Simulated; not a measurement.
**A single-point run on CuTe2I**

Wanted: forces, levels and charges of CuTe2I (a database entry, slightly rescaled), nothing relaxed.

All numbers below are computed with an electronic-structure code (DFT, r2SCAN, no spin polarisation, plane waves, PAW).

**1. Geometry**

The structure is monoclinic, space group P2_1/c (No. 14). The conventional cell has a = 8.796 Å, b = 4.988 Å, c = 13.135 Å, α = 90.00°, β = 115.86°, γ = 90.00°. Te (site symmetry 1) is surrounded by 1 Cu at 2.63 Å and 2 Te at 2.79 to 2.83 Å. Around I (site symmetry 1) lie 2 Cu at 2.65 to 2.68 Å. Around Te (site symmetry 1) lie 1 Cu at 2.62 Å and 2 Te at 2.79 to 2.83 Å. Cu (site symmetry 1) is surrounded by 2 Te at 2.62 to 2.63 Å and 2 I at 2.65 to 2.68 Å.

The coordinates stand in the input below.

The run reads an earlier solution of this cell.

**2. The run**

Input file input.yaml:

```yaml
crystal:
  lattice:
    - [8.7955429, 0.0, 0.0]
    - [0.0, 4.98803206, 0.0]
    - [-11.86080737, 0.0, 11.81948405]
  atoms:
    - { symbol: Te, position: [0.9913, 0.4971, 0.3535] }
    - { symbol: Te, position: [0.0087, 0.9971, 0.1465] }
    - { symbol: Te, position: [0.0087, 0.5029, 0.6465] }
    - { symbol: Te, position: [0.9913, 0.0029, 0.8535] }
    - { symbol: I, position: [0.6896, 0.8887, 0.3929] }
    - { symbol: I, position: [0.3104, 0.3887, 0.1071] }
    - { symbol: I, position: [0.3104, 0.1113, 0.6071] }
    - { symbol: I, position: [0.6896, 0.6113, 0.8929] }
    - { symbol: Te, position: [0.2842, 0.2776, 0.3543] }
    - { symbol: Te, position: [0.7158, 0.7776, 0.1457] }
    - { symbol: Te, position: [0.7158, 0.7224, 0.6457] }
    - { symbol: Te, position: [0.2842, 0.2224, 0.8543] }
    - { symbol: Cu, position: [0.6857, 0.1341, 0.2489] }
    - { symbol: Cu, position: [0.3143, 0.6341, 0.2511] }
    - { symbol: Cu, position: [0.3143, 0.8659, 0.7511] }
    - { symbol: Cu, position: [0.6857, 0.3659, 0.7489] }
  symmetry: { tolerance: 0.0003 }
kpoints:
  mp_grid: { grid: [5, 7, 3], shift: [0, 0, 0] }
magnetization:
  spin_polarized: false
scf:
  occupations: { method: fermi_dirac }
  lower_state_search: "off"
  max_iter: 200
hamiltonian:
  pseudopotentials: { kind: paw }
  xc: r2scan
basis:
  ecutwfc: 500
  fft_grid_basis: typed
output:
  forces: true
  stress: true
  eigenvalues: true
  bader: true
  populations: true
  elf: true
  write_potential: true
  volumetric_format: npy
  dos:
    e_range: [-12, 8]
    de: 0.05
    projected: { site_lists: { Cu: [Cu], I: [I], Te: [Te] } }
checkpoint:
  read: saved_state
```

The program printed:

```text
Warning: RAYON_NUM_THREADS=1 ignored (pool sized by the plan → 1); use --threads N
Engine: dft, x86_64-unknown-linux-gnu
Pseudopotentials: kind: paw
Pseudopotential: Te, paw, valence charge 16, recommended cutoff 500 eV (meta_gga), Te.paw
Pseudopotential: I, paw, valence charge 17, recommended cutoff 500 eV (meta_gga), I.paw
Pseudopotential: Cu, paw, valence charge 19, recommended cutoff 500 eV (meta_gga), Cu.paw
Functional definition: r2SCAN
  parameter k0 = 0.174
  parameter k1 = 0.065
  parameter a1 = 4.9479
  exchange = r2scan_x(k0 = k0, k1 = k1, a1 = a1)
  correlation = r2scan_c
Error: memory limit exceeded: the `energy derivatives` phase needs 2.79 GiB against the run's memory maximum of 2.50 GiB; largest carriers: wavefunctions 1.03 GiB, converged xc re-evaluation 0.53 GiB, ion tables 0.51 GiB, unmodelled-tail allowance 0.28 GiB, density mixer 0.11 GiB; this run sums exchange and correlation above basis.xc_grid: 1 (its plan line states the level, which a resume's fixed deck keeps): xc box scratch, where this phase holds it, is freed by typing basis.xc_grid: 1 where that is served, the dense box, on which forces and the stress change with where the atoms sit on the grid; above 1 it holds sets of fields, each of the dense FFT grid's size, one where xc_sum_sets_ram_shed is told, and more where that grid is small for the threads, which a lower --threads can ease, or where more sets divide its points along the first axis more evenly among the threads; basis.xc_grid: 2 can take less where it holds more than four sets; beside a kernel that the sum folds it holds no such fields, which stand under nonlocal-correlation fold; on files that bring a core charge a lower level frees more under converged xc re-evaluation or converged xc re-evaluation excess, where this phase holds it, and far more under ion tables or, behind the SCF, source scf tables, which hold that charge on the exchange–correlation grid, the cube of the level in points for each point of the dense grid (where the key is left out runs that use forces, runs that use the stress, dielectric runs by a finite field, finite-displacement phonons, runs of phonons.displacement_patterns under a GGA or a meta-GGA, phonons by method: dfpt, dielectric runs by the response, runs on support functions, runs on PAW files under a meta-GGA or a hybrid on one, runs at kind: all_electron or under a hybrid on a GGA, runs under a text's formulas of a gradient, and runs on PAW files that evaluate rPW86 or Becke's exchange or LYP's correlation can take a finer level, which can go by the root key accuracy; a number is taken as typed; a frozen pass over a finer state takes that state's level too); a lower level also moves a phonon response's frequencies, a U that a linear-response series measures and a field's Born charges, by the response (dielectric, § Limitations, in the input reference) or by a finite field; with basis.ecutrho_ratio left out a phonons.method: dfpt run under a GGA can take a denser grid at level 1, and more memory; under checkpoint.post_process_only, output.atomic_orbital_hamiltonian's pass stands at its saved state's level: that level is lowered only in the run that saves the state, and a lower --threads takes less chiefly on a dense grid that is small for the threads; wavefunction blocks cannot be spilled: output.elf is not yet supported with spilled wavefunction blocks
with nothing else changed it takes a maximum of at least 2.80 GiB, with nothing to spare, and 3.07 GiB leaves up to a tenth: --max-ram 3.07GiB where that set the maximum, else more of the term that did, and with no share typed, where 3.07 GiB is over 0.88 of the host's memory or its container's limit, a share of 0.88 or more that holds the maximum too (--max-ram-frac F), where one does; The budget is ten elevenths of this run's memory maximum, which was set by `override`, `--max-ram`. Only more of that lifts it, as far as the next of its terms, where there is one: `probe`, the memory found free on the host or within its container's limit (plus what this process already holds); `hard-limit-fraction`, `--max-ram-frac`'s share of the host's memory or its container's limit, at most the whole. Or run on fewer --threads (every phase holds memory for each worker), or reduce the deck (k-points, bands, cutoff, basis.xc_grid; a resume cannot: its deck is fixed); --dry-run prints the memory plan (there is none under scf.eigensolver.kind: dense, nor of a phonons: deck that is refused for the q-mesh of its integrals; under relax.cell it leaves out what runs after the relaxation; the manual's page Python interface lists what else it leaves out, under The engine at run.memory_plan())
```

It took 1.9 s on 1 thread of an x86-64 CPU, shared host; peak memory 0.31 GiB.

**3. Summary of results**

```
quantity    value
  ending  refused
```

What this shows: Nothing was computed: the input was turned down at the start. It says: «memory limit exceeded: the `energy derivatives` phase needs 2.79 GiB against the run's memory maximum of 2.50 GiB; largest carriers: wavefunctions 1.03 GiB, converged xc re-evaluation 0.53 GiB, ion tables 0.51 GiB ...» The job doesn't fit into the memory allowed. It asks for 2.79 GiB, and 2.50 GiB are there. Fix: raise the memory limit.
